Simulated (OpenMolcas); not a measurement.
# Re³⁺ among point charges: CASSCF and CASPT2 levels and susceptibility

How does a field of 3 point charges split the states of Re³⁺, and what χT follows?

Method: state-averaged CASSCF and CASPT2, spin-orbit coupling by RASSI with atomic mean-field integrals. Code: OpenMolcas 26.06.

### 1 What is computed

| Item | Value |
| --- | --- |
| Species | Re³⁺ (rhenium, Z = 75, 72 electrons) |
| Basis | ANO-RCC-VDZP [7s6p4d2f1g], 68 functions |
| Scalar Hamiltonian | DKH2, point nucleus |
| Inactive shells | 1s 2s 2p 3s 3p 3d 4s 4p 4d 4f 5s 5p |
| Active space | 4 electrons in 5 orbitals (5d) |
| Some configurations of this space | 5d4 |
| Orbitals | optimised for each spin and parity, averaged over all roots |

Outer shells as boxes (Hund's rule):

5d4
```
5d [↑ ][↑ ][↑ ][↑ ][  ]
```

The ion sits among 3 point charges of -1 e arranged as a planar triangle (D3h), 2.09 Å from the ion.

Each step is its own input file, run in one work folder so that later steps find the files of earlier ones. Labels, J, g values, rates, χT and fits are worked out afterwards by a script from the matrices that RASSI stores.

### 2 GATEWAY and SEWARD: basis and integrals

File a.inp:

```
&GATEWAY
Coord
1

Re 0.0 0.0 0.0
Basis=ANO-RCC-VDZP
Group=NoSym
NoMove
AngMom=0.0 0.0 0.0
AMFI
XField
3 Angstrom 0
2.090000 0.000000 0.000000 -1.000000
-1.045000 1.809993 0.000000 -1.000000
-1.045000 -1.809993 0.000000 -1.000000
&SEWARD
```

Command:

```
> OMP_NUM_THREADS=1 MOLCAS_MEM=1689 MOLCAS_PROJECT=a pymolcas a.inp > a.log
```

Output:

```text
Basis set label: RE.ANO-RCC...7S6P4D2F1G.

      Electronic valence basis set:
      ------------------
      Associated Effective Charge  75.000000 au
      Associated Actual Charge     75.000000 au
      Nuclear Model: Point charge

      Shell  nPrim  nBasis  Cartesian Spherical Contaminant
         s      24       7        X
         p      21       6        X
         d      15       4                 X
         f      11       2                 X
         g       4       1                 X
                  Relativistic Douglas-Kroll-Hess integrals:
                    - DKH order of Hamiltonian: 2
                    - DKH order of Properties : 0
                  Atomic mean-field integrals
```

### 3 CASSCF: quintets, 5 roots

File a.inp:

```
&RASSCF
FileOrb=start.orb
Symmetry=1
Spin=5
nActEl=4 0 0
Inactive=34
Ras2=5
CIRoot=5 5 1
SDav=5
CIMx=300
Iter=120 100
PrWF=0.3
OrbListing=Nothing
MaxOrb=0
>>> COPY $Project.JobIph JOB001
```

start.orb holds the contracted functions of the basis, ordered by shell, or the orbitals of the step before.

Output, cut to the lines that bear on the results:

```text
[...]
      Number of active orbitals                  5
[...]
      Spin quantum number                      2.0
[...]
      Active orbitals                            5
[...]
      Number of CSFs                             5
      Number of root(s) required                 5
[...]
      Convergence after 12 iterations
[...]
      Natural orbitals and occupation numbers for root  1
      sym 1:   0.000000   1.000000   1.000000   1.000000   1.000000
      Natural orbitals and occupation numbers for root  2
      sym 1:   1.000000   1.000000   1.000000   1.000000  -0.000000
      Natural orbitals and occupation numbers for root  3
      sym 1:   1.000000  -0.000000   1.000000   1.000000   1.000000
::    RASSCF root number  1 Total energy: -16677.09305743
::    RASSCF root number  2 Total energy: -16677.09305743
::    RASSCF root number  3 Total energy: -16677.05558703
::    RASSCF root number  4 Total energy: -16677.05558703
::    RASSCF root number  5 Total energy: -16677.04662068
```

### 4 Reference wave functions, triplets, 45 roots

File a.inp:

```
&RASSCF
FileOrb=start.orb
Symmetry=1
Spin=3
nActEl=4 0 0
Inactive=34
Ras2=5
CIRoot=45 45 1
SDav=45
CIMx=300
Iter=120 100
PrWF=0.3
OrbListing=Nothing
MaxOrb=0
>>> COPY $Project.JobIph JOB002
```

Command:

```
> OMP_NUM_THREADS=1 MOLCAS_MEM=1689 MOLCAS_PROJECT=a pymolcas a.inp > a.log
```

Output, cut to the lines that bear on the results:

```text
[...]
      Number of active orbitals                  5
[...]
      Spin quantum number                      1.0
[...]
      Active orbitals                            5
[...]
      Number of CSFs                            45
      Number of root(s) required                45
[...]
      Convergence after  9 iterations
[...]
      Natural orbitals and occupation numbers for root  1
      sym 1:   0.506977   0.976503   1.033041   0.976503   0.506977
      Natural orbitals and occupation numbers for root  2
      sym 1:   0.506521   0.972152   1.042653   0.972152   0.506522
      Natural orbitals and occupation numbers for root  3
      sym 1:   0.358947   1.549011   0.815493   1.034149   0.242400
::    RASSCF root number  1 Total energy: -16677.01425623
::    RASSCF root number  2 Total energy: -16677.01416909
::    RASSCF root number  3 Total energy: -16677.01238528
[...]
::    RASSCF root number 27 Total energy: -16676.97000932
::    RASSCF root number 28 Total energy: -16676.96979699
::    RASSCF root number 29 Total energy: -16676.96418352
::    RASSCF root number 30 Total energy: -16676.96418352
```

### 5 Reference wave functions, singlets, 50 roots

File a.inp:

```
&RASSCF
FileOrb=start.orb
Symmetry=1
Spin=1
nActEl=4 0 0
Inactive=34
Ras2=5
CIRoot=50 50 1
SDav=50
CIMx=300
Iter=120 100
PrWF=0.3
OrbListing=Nothing
MaxOrb=0
>>> COPY $Project.JobIph JOB003
```

Command:

```
> OMP_NUM_THREADS=1 MOLCAS_MEM=1689 MOLCAS_PROJECT=a pymolcas a.inp > a.log
```

Output, cut to the lines that bear on the results:

```text
[...]
      Number of active orbitals                  5
[...]
      Spin quantum number                      0.0
[...]
      Active orbitals                            5
[...]
      Number of CSFs                            50
      Number of root(s) required                50
[...]
      Convergence after  8 iterations
[...]
      Natural orbitals and occupation numbers for root  1
      sym 1:   0.247209   1.554946   0.395690   1.554946   0.247209
      Natural orbitals and occupation numbers for root  2
      sym 1:   0.171849   1.489911   0.930696   1.059803   0.347741
      Natural orbitals and occupation numbers for root  3
      sym 1:   0.173352   0.931144   1.059803   1.489911   0.345790
::    RASSCF root number  1 Total energy: -16676.98708170
::    RASSCF root number  2 Total energy: -16676.98443924
::    RASSCF root number  3 Total energy: -16676.98443924
[...]
::    RASSCF root number 27 Total energy: -16676.92968050
::    RASSCF root number 28 Total energy: -16676.92968050
::    RASSCF root number 29 Total energy: -16676.92412868
::    RASSCF root number 30 Total energy: -16676.92412868
```

### 6 State interaction with spin-orbit coupling

File a.inp:

```
&RASSI
NrOfJobIphs=3 5 45 50
1 2 3 4 5
1 2 3 4 5 6 7 8 9 10 11 12 13 14 15 16 17 18 19 20 21 22 23 24 25 26 27
28 29 30 31 32 33 34 35 36 37 38 39 40 41 42 43 44 45
1 2 3 4 5 6 7 8 9 10 11 12 13 14 15 16 17 18 19 20 21 22 23 24 25 26 27
28 29 30 31 32 33 34 35 36 37 38 39 40 41 42 43 44 45 46 47 48 49 50
IphNames
JOB001
JOB002
JOB003
EJob
SpinOrbit
DIPRint=1.0
SOCoupling=1000.0
Subsets=2
Property=9
'ANGMOM' 1 'ANGMOM' 2 'ANGMOM' 3 'MLTPL  1' 1 'MLTPL  1' 2 'MLTPL  1' 3
'AMFI' 1 'AMFI' 2 'AMFI' 3
SOProperty=3
'ANGMOM' 1 'ANGMOM' 2 'ANGMOM' 3
```

Output:

```text
SPIN-FREE ENERGIES:
  (Shifted by EMIN (a.u.) =     -16677.0930574340)

 SF State       Relative EMIN(au)   Rel lowest level(eV)    D:o, cm**(-1)      L_eff

     1             0.0000000000        0.0000000000              0.0000         2.0
     2             0.0000000016        0.0000000430              0.0003         2.0
     3             0.0374703992        1.0196215060           8223.8021         2.0
     4             0.0374703992        1.0196215060           8223.8021         2.0
     5             0.0464367565        1.2636085164          10191.6900         2.0
     6             0.0788012042        2.1442900046          17294.8652         4.6
     7             0.0788883443        2.1466612074          17313.9903         4.6
     8             0.0806721562        2.1952012029          17705.4918         3.8
     9             0.0806721562        2.1952012029          17705.4918         3.8
    10             0.0813461842        2.2135424366          17853.4238         4.6
    11             0.0813461853        2.2135424685          17853.4240         4.6
    12             0.0815009089        2.2177527125          17887.3819         4.6
    13             0.0815009089        2.2177527125          17887.3819         4.6
    14             0.0815991758        2.2204266903          17908.9490         4.3
    15             0.0876146690        2.3841165981          19229.1972         3.8
    16             0.0876146690        2.3841165981          19229.1972         3.8
    17             0.0884875017        2.4078675865          19420.7618         3.0
    18             0.0884875030        2.4078676227          19420.7621         3.0
    19             0.0965633522        2.6276226743          21193.2061         2.6
    20             0.0978861928        2.6636190018          21483.5361         2.5
    21             0.0978861928        2.6636190018          21483.5361         2.5
    22             0.0997896774        2.7154154539          21901.3027         3.6
    23             0.1018655630        2.7719031801          22356.9069         3.0
    24             0.1021205931        2.7788429016          22412.8795         3.0
    25             0.1040831488        2.8322467631          22843.6107         5.0
    26             0.1040831488        2.8322467631          22843.6107         5.0
    51             0.1059757304        2.8837465318          23258.9844         5.5
    52             0.1086181906        2.9556515388          23838.9373         5.8
    53             0.1086181906        2.9556515388          23838.9373         5.8
    54             0.1138644947        3.0984107439          24990.3680         5.8
    55             0.1138644959        3.0984107773          24990.3683         5.8
    56             0.1144366993        3.1139812256          25115.9524         4.3
    57             0.1144366993        3.1139812256          25115.9524         4.3
    27             0.1152642814        3.1365008804          25297.5857         4.0
    28             0.1152642819        3.1365008963          25297.5858         4.0
    58             0.1180985045        3.2136240223          25919.6257         2.5
    59             0.1190470203        3.2394344501          26127.8009         5.3
    60             0.1191298110        3.2416872992          26145.9713         5.3
    29             0.1191894493        3.2433101410          26159.0604         2.7
    30             0.1208742857        3.2891568745          26528.8393         3.1
Eigenvalues of complex Hamiltonian:
   -----------------------------------
  (Shifted by EMIN (a.u.) =     -16677.0930574340)

 SO State       Relative EMIN(au)   Rel lowest level(eV)    D:o, cm**(-1)     J-value

     1            -0.0337959293        0.0000000000              0.0000         0.9
     2            -0.0292388552        0.1240043054           1000.1622         1.2
     3            -0.0197563407        0.3820366700           3081.3335         1.7
     4            -0.0197563407        0.3820366678           3081.3335         1.7
     5            -0.0100810308        0.6453152645           5204.8186         2.0
     6            -0.0100810294        0.6453153028           5204.8189         2.0
     7            -0.0016767996        0.8740060443           7049.3342         2.0
     8            -0.0016634811        0.8743684593           7052.2572         2.0
     9             0.0064873112        1.0961628177           8841.1494         1.6
    10             0.0064873112        1.0961628177           8841.1494         1.6
    11             0.0080616483        1.1390027117           9186.6764         1.7
    12             0.0114623469        1.2315404352           9933.0435         1.4
    13             0.0114623470        1.2315404379           9933.0435         1.4
    14             0.0253067424        1.6082656280          12971.5371         2.9
    15             0.0253362713        1.6090691500          12978.0179         2.7
    16             0.0253362712        1.6090691494          12978.0179         2.7
    17             0.0257565216        1.6205047444          13070.2522         2.2
    18             0.0257565217        1.6205047461          13070.2522         2.2
    19             0.0352701761        1.8793844710          15158.2580         2.3
    20             0.0352745433        1.8795033093          15159.2165         2.3
    21             0.0381137569        1.9567622462          15782.3519         3.8
    22             0.0387555313        1.9742258166          15923.2051         3.7
    23             0.0387555313        1.9742258165          15923.2051         3.7
    24             0.0389544242        1.9796379695          15966.8570         3.1
    25             0.0389544244        1.9796379735          15966.8571         3.1
    26             0.0494712264        2.2658147354          18275.0283         1.4
    27             0.0506869600        2.2988965313          18541.8510         3.2
    28             0.0506869601        2.2988965351          18541.8510         3.2
    29             0.0528465016        2.3576606531          19015.8156         2.6
    30             0.0529200012        2.3596606792          19031.9469         2.6
    31             0.0545401715        2.4037477591          19387.5332         3.7
    32             0.0545401716        2.4037477616          19387.5332         3.7
    33             0.0571936762        2.4759532991          19969.9101         3.8
    34             0.0663650427        2.7255188955          21982.7924         3.3
    35             0.0685197063        2.7841502789          22455.6864         4.3
    36             0.0685197066        2.7841502869          22455.6865         4.3
    37             0.0685402170        2.7847084037          22460.1880         3.8
    38             0.0685402169        2.7847084028          22460.1880         3.8
    39             0.0692292568        2.8034581340          22611.4148         3.1
    40             0.0692292572        2.8034581429          22611.4148         3.1
    41             0.0699306424        2.8225438074          22765.3511         4.0
Weights of the five most important spin-orbit-free states for each spin-orbit state.

 SO State  Total energy (au)           Spin-free states, spin, and weights
 -------------------------------------------------------------------------------------------------------
    1        -0.033796       1 2.0  0.3722    2 2.0  0.3722    3 2.0  0.0304    4 2.0  0.0304   20 1.0  0.0301
    2        -0.029239       1 2.0  0.4397    2 2.0  0.4397   20 1.0  0.0184   21 1.0  0.0184    3 2.0  0.0147
    3        -0.019756       1 2.0  0.4282    2 2.0  0.4282    4 2.0  0.0540   20 1.0  0.0150    9 1.0  0.0148
    4        -0.019756       1 2.0  0.4282    2 2.0  0.4282    3 2.0  0.0540   21 1.0  0.0150    8 1.0  0.0148
    5        -0.010081       1 2.0  0.8815   18 1.0  0.0294    4 2.0  0.0191    3 2.0  0.0191   23 1.0  0.0092
    6        -0.010081       2 2.0  0.8815   17 1.0  0.0294    3 2.0  0.0191    4 2.0  0.0191   23 1.0  0.0092
    7        -0.001677       2 2.0  0.4413    1 2.0  0.4413   23 1.0  0.0521   17 1.0  0.0158   18 1.0  0.0158
    8        -0.001663       2 2.0  0.4414    1 2.0  0.4414   24 1.0  0.0518   17 1.0  0.0158   18 1.0  0.0158
    9         0.006487       2 2.0  0.4445    1 2.0  0.4445   23 1.0  0.0484   24 1.0  0.0481   57 0.0  0.0043
   10         0.006487       1 2.0  0.4445    2 2.0  0.4445   23 1.0  0.0484   24 1.0  0.0481   56 0.0  0.0043
   11         0.008062       5 2.0  0.2281    4 2.0  0.2174    3 2.0  0.2174    2 2.0  0.0788    1 2.0  0.0788
   12         0.011462       4 2.0  0.3739    3 2.0  0.2270    5 2.0  0.2235   19 1.0  0.0491    2 2.0  0.0206
```

These steps took 26 s in all on 1 thread, shared host.

States without spin-orbit coupling:

| state | degeneracy | E (cm-1) | free-ion L (%) |
| --- | --- | --- | --- |
| 5E | 2 | 0 | D (100) |
| 5E | 2 | 8224 | D (100) |
| 5A1 | 1 | 10192 | D (100) |
| 3A2 | 1 | 17295 | H (66) |
| 3A1 | 1 | 17314 | H (66) |
| 3E | 2 | 17705 | H (45) |
| 3E | 2 | 17853 | H (66) |
| 3E | 2 | 17887 | H (66) |
| 3A2 | 1 | 17909 | H (67) |
| 3E | 2 | 19229 | G (37) |
| 3E | 2 | 19421 | F (64) |
| 3A2 | 1 | 21193 | P (56) |
| 3E | 2 | 21484 | P (59) |
| 3A1 | 1 | 21901 | G (76) |
| 3A2 | 1 | 22357 | F (98) |
| 3A1 | 1 | 22413 | F (98) |
| 3E | 2 | 22844 | H (100) |
| 1A1 | 1 | 23259 | I (83) |
| 1E | 2 | 23839 | I (92) |
| 1E | 2 | 24990 | I (91) |
| 1E | 2 | 25116 | G (87) |
| 3E | 2 | 25298 | G (54) |
| 1A1 | 1 | 25920 | D (51) |
| 1A1 | 1 | 26128 | I (65) |

With spin-orbit coupling:

```csv
E (cm-1),Degeneracy,Label,2S+1,g
0.0,1,A1,5,
1000,1,A2,5,
3081,2,E,5,0.00 0.00 0.26
5205,2,E,5,0.00 0.00 4.06
7049,1,A1,5,
7052,1,A2,5,
8841,2,E,5,0.00 0.00 11.74
9187,1,A1,5,
9933,2,E,5,0.00 0.00 4.32
12972,1,A2,5,
12978,2,E,5,0.00 0.00 3.39
13070,2,E,5,0.00 0.00 6.20
15158,1,A1,5,
15159,1,A2,5,
15782,1,A1,5,
15923,2,E,5,0.00 0.00 3.29
15967,2,E,5,0.00 0.00 6.66
18275,1,A1,3,
18542,2,E,3,0.00 0.00 3.36
19016,1,A1,3,
19032,1,A2,3,
19388,2,E,3,0.00 0.00 1.44
19970,1,A1,3,
21983,1,A2,3,
```

The table of states holds 24 of 67 computed; the rest, higher up, is left out. Labels of spin-orbit levels are those of the rotation subgroup (D3 for D3h). Principal g values are given for doublets only; a zero marks a field direction without first-order Zeeman splitting.

Powder χT (cm³ K/mol): 0.00 at 2 K, 0.00 at 5 K, 0.01 at 10 K, 0.02 at 20 K, 0.04 at 50 K, 0.08 at 100 K, 0.13 at 150 K, 0.17 at 200 K, 0.21 at 250 K, 0.25 at 300 K.

Orbitals of the lowest block (energies include the constant potential of the surroundings):

```
shell     space  energy (hartree)  mean occupation  ⟨r²⟩ (bohr²)
   1s  inactive        -2643.2490            2.000      0.000416
   2s  inactive         -464.1535            2.000       0.00679
   2p  inactive         -406.8015            6.000       0.00563
   3s  inactive         -110.0659            2.000        0.0443
   3p  inactive          -92.7388            6.000        0.0450
   3d  inactive          -72.2344           10.000        0.0377
   4s  inactive          -24.4682            2.000         0.220
   4p  inactive          -18.6506            6.000         0.248
   4d  inactive          -11.0424           10.000         0.290
   4f  inactive           -2.5707           14.000         0.405
   5s  inactive           -4.0468            2.000          1.24
   5p  inactive           -2.4552            6.000          1.64
   5d      RAS2                              4.000          3.44
```

(Continued in part 2 of 2.)
